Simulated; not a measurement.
# C: stiffness from strained cells

How stiff is the crystal, and how unevenly? Runs: cell and atoms relaxed (PAW); elastic constants (PAW); in-plane strain -0.02, out-of-plane length and atoms relaxed (PAW); in-plane strain -0.01, out-of-plane length and atoms relaxed (PAW); in-plane strain -0.005, out-of-plane length and atoms relaxed (PAW); in-plane strain +0.005, out-of-plane length and atoms relaxed (PAW); in-plane strain +0.01, out-of-plane length and atoms relaxed (PAW); in-plane strain +0.02, out-of-plane length and atoms relaxed (PAW).

Program: an electronic-structure code. Level of theory: DFT LDA, frozen-core PAW, scalar-relativistic unless said. These are calculated values, not measurements.

## (1) The system as given

The structure is cubic, space group Fd-3m (No. 227). Conventional cell: a = 3.567 Å, b = 3.567 Å, c = 3.567 Å, α = 90.00°, β = 90.00°, γ = 90.00°. C (site symmetry -43m) has 4 C at 1.54 Å as nearest neighbours.

As a file:

```xyz
2
Lattice="1.7834 1.7834 0.0000 -1.7834 1.7834 0.0000 0.0000 1.7834 1.7834" Properties=species:S:1:pos:R:3 pbc="T T T"
C     0.0000    1.7834    0.0000
C     0.8917    2.6751    0.8917
```

Cartesian axes are those of the input's lattice vectors. The structure goes back to a database entry.

## (2) Cell and atoms relaxed, PAW

Contents of input.yaml:

```yaml
crystal:
  lattice:
    - [1.78337, 1.78337, 0.0]
    - [-1.78337, 1.78337, 0.0]
    - [0.0, 1.78337, 1.78337]
  atoms:
    - { symbol: C, position: [0.5, 0.5, 0.0] }
    - { symbol: C, position: [0.75, 0.25, 0.5] }
kpoints:
  mp_grid: { grid: [16, 16, 16] }
scf:
  occupations: { method: fermi_dirac, width: 0.1 }
hamiltonian:
  xc: lda
  pseudopotentials: { kind: paw }
relax:
  f_tol: 0.002
  max_steps: 80
  cell: {}
output:
  forces: true
  stress: true
```

Run with:

```bash
> dft run input.yaml --threads 1 --pin off --max-ram 3072MiB --backend cpu --events-out ev --progress --plain --runs-dir out
```

## (4) Elastic constants, PAW

Contents of input.yaml:

```yaml
crystal:
  lattice:
    - [1.76587385799, 1.76587385799, 0.0]
    - [-1.76587385799, 1.76587385799, 0.0]
    - [0.0, 1.76587385799, 1.76587385799]
  atoms:
    - { symbol: C, position: [0.5, 0.5, 0.0] }
    - { symbol: C, position: [0.75, 0.25, 0.5] }
kpoints:
  mp_grid: { grid: [12, 12, 12] }
scf:
  occupations: { method: fixed }
hamiltonian:
  xc: lda
  pseudopotentials: { kind: paw }
elastic:
  mode: relaxed_ion
  stencil: two_point
  amplitude: 0.005
```

## (5) In-plane strain -0.02, out-of-plane length and atoms relaxed, PAW

Contents of input.yaml:

```yaml
crystal:
  lattice:
    - [1.73055638083, 1.73055638083, 0.0]
    - [-1.73055638083, 1.73055638083, 0.0]
    - [0.0, 1.73055638083, 1.78706434428]
  atoms:
    - { symbol: C, position: [0.5, 0.5, 0.0] }
    - { symbol: C, position: [0.75, 0.25, 0.5] }
kpoints:
  mp_grid: { grid: [12, 12, 12] }
scf:
  occupations: { method: fixed }
hamiltonian:
  xc: lda
  pseudopotentials: { kind: paw }
relax:
  f_tol: 0.002
  max_steps: 80
  cell: { fix: [a, b, gamma] }
output:
  forces: true
  stress: true
```

## (6) In-plane strain -0.01, out-of-plane length and atoms relaxed, PAW

Changes to input.yaml since step 5:

```diff
@@ -2,5 +2,5 @@
   lattice:
-    - [1.73055638083, 1.73055638083, 0.0]
-    - [-1.73055638083, 1.73055638083, 0.0]
-    - [0.0, 1.73055638083, 1.78706434428]
+    - [1.74821511941, 1.74821511941, 0.0]
+    - [-1.74821511941, 1.74821511941, 0.0]
+    - [0.0, 1.74821511941, 1.77646910113]
   atoms:
@@ -22 +22,5 @@
   stress: true
+  write_density: true
+  write_potential: true
+  elf: true
+  volumetric_format: npy
```

## (7) In-plane strain -0.005, out-of-plane length and atoms relaxed, PAW

Changes to input.yaml since step 6:

```diff
@@ -2,5 +2,5 @@
   lattice:
-    - [1.74821511941, 1.74821511941, 0.0]
-    - [-1.74821511941, 1.74821511941, 0.0]
-    - [0.0, 1.74821511941, 1.77646910113]
+    - [1.7570444887, 1.7570444887, 0.0]
+    - [-1.7570444887, 1.7570444887, 0.0]
+    - [0.0, 1.7570444887, 1.77117147956]
   atoms:
```

## (8) In-plane strain +0.005, out-of-plane length and atoms relaxed, PAW

Contents of input.yaml:

```yaml
crystal:
  lattice:
    - [1.77470322728, 1.77470322728, 0.0]
    - [-1.77470322728, 1.77470322728, 0.0]
    - [0.0, 1.77470322728, 1.76057623641]
  atoms:
    - { symbol: C, position: [0.5, 0.5, 0.0] }
    - { symbol: C, position: [0.75, 0.25, 0.5] }
kpoints:
  mp_grid: { grid: [12, 12, 12] }
scf:
  occupations: { method: fixed }
hamiltonian:
  xc: lda
  pseudopotentials: { kind: paw }
relax:
  f_tol: 0.002
  max_steps: 80
  cell: { fix: [a, b, gamma] }
output:
  forces: true
  stress: true
```

## (9) In-plane strain +0.01, out-of-plane length and atoms relaxed, PAW

Changes to input.yaml since step 8:

```diff
@@ -2,5 +2,5 @@
   lattice:
-    - [1.77470322728, 1.77470322728, 0.0]
-    - [-1.77470322728, 1.77470322728, 0.0]
-    - [0.0, 1.77470322728, 1.76057623641]
+    - [1.78353259657, 1.78353259657, 0.0]
+    - [-1.78353259657, 1.78353259657, 0.0]
+    - [0.0, 1.78353259657, 1.75527861484]
   atoms:
```

## (10) In-plane strain +0.02, out-of-plane length and atoms relaxed, PAW

Changes to input.yaml since step 9:

```diff
@@ -2,5 +2,5 @@
   lattice:
-    - [1.78353259657, 1.78353259657, 0.0]
-    - [-1.78353259657, 1.78353259657, 0.0]
-    - [0.0, 1.78353259657, 1.75527861484]
+    - [1.80119133515, 1.80119133515, 0.0]
+    - [-1.80119133515, 1.80119133515, 0.0]
+    - [0.0, 1.80119133515, 1.74468337169]
   atoms:
@@ -22 +22,5 @@
   stress: true
+  write_density: true
+  write_potential: true
+  elf: true
+  volumetric_format: npy
```

(Steps that only read results are left out.)

What does the calculation give? Wanted: C11; C12; C44; bulk, shear and Young's modulus; Debye temperature from sound speeds; universal anisotropy index.

As calculated:

| quantity | value |
| --- | --- |
| C11 (PAW) | 1106 GPa |
| C12 (PAW) | 149 GPa |
| C44 (PAW) | 593 GPa |
| bulk, shear and Young's modulus | 468, 544, 1177 GPa |
| Debye temperature from sound speeds | 2253 K |
| universal anisotropy index | 0.06 |

In words: All eigenvalues are positive, so the crystal is mechanically stable; by PAW K = 468 and G = 544 GPa, K/G = 0.86, on the brittle side of Pugh's rough line at 1.75, which was drawn for metals. Young's modulus runs from 1071 to 1251 GPa with direction. Against the measured bulk modulus of C, 442 GPa (quoted in “Equation of state of cubic boron nitride at high pressures and temperatures”, 2007, arxiv:cond-mat/0702656), the calculated 468 GPa is off by +5.8 %. 3 values of this kind are on record (442 to 444.8 GPa); this one was drawn at random among those near their median, those with a stated uncertainty first. The calculation is for a static lattice at 0 K; heat and zero-point motion mostly soften a crystal. Cautions: frozen-core PAW files fitted under PBE, their cores solved anew for the functional of the run.

**Sources of the measured values.**

“Equation of state of cubic boron nitride at high pressures and temperatures”, 2007, arxiv:cond-mat/0702656 quotes, for a bulk crystal of C: bulk modulus 442 ± 5 GPa.

Wall time of the runs with 2 atoms in the input: LDA relaxation (7 runs), 2.5 to 5.1 s each; LDA elastic-constant run, 9.3 s. They ran on one thread of Arm Neoverse V2. This isn't a like-for-like benchmark. The hosts were shared, so the times are rough. The program was a development build.
